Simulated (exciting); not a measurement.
Here is an exciting sodium calculation.

The input input.xml:

```xml
<input>
  <title>SrMg</title>
  <structure speciespath="./" tshift="false">
    <crystal scale="1">
      <basevect>7.656554841404 0.000000000000 0.000000000000</basevect>
      <basevect>-3.828277420796 6.630770998268 0.000000000000</basevect>
      <basevect>0.000000000000 0.000000000000 10.562397406461</basevect>
    </crystal>
    <species speciesfile="Sr.xml" rmt="2.3">
      <atom coord="0.000000000000 0.000000000000 0.000000000000"/>
    </species>
    <species speciesfile="Mg.xml" rmt="2">
      <atom coord="0.666666666700 0.333333333300 0.500000000000"/>
    </species>
  </structure>
  <groundstate do="fromscratch" ngridk="8 8 5" rgkmax="7.8" gmaxvr="14" lmaxapw="10" lmaxmat="10" lmaxvr="8" xctype="GGA_PBE_SOL" stype="Fermi Dirac" swidth="0.00183747" nempty="10" ValenceRelativity="iora*" epsengy="1e-05" epspot="1e-05" maxscl="60" tforce="true" outputlevel="normal"/>
</input>
```

Potentials or basis: all-electron LAPW+lo, shipped species files, valence relativity iora*.

The run is started by

```console
$ OMP_NUM_THREADS=1 exciting_smp
```

Question: Predict the band gap on the k mesh.

Answer: None (metal or under the smearing width).

The PBEsol single point behind this (2 atoms in its input) needed 6.4 min on one thread of Arm Neoverse V1. The host was shared with other jobs, which can slow a run.
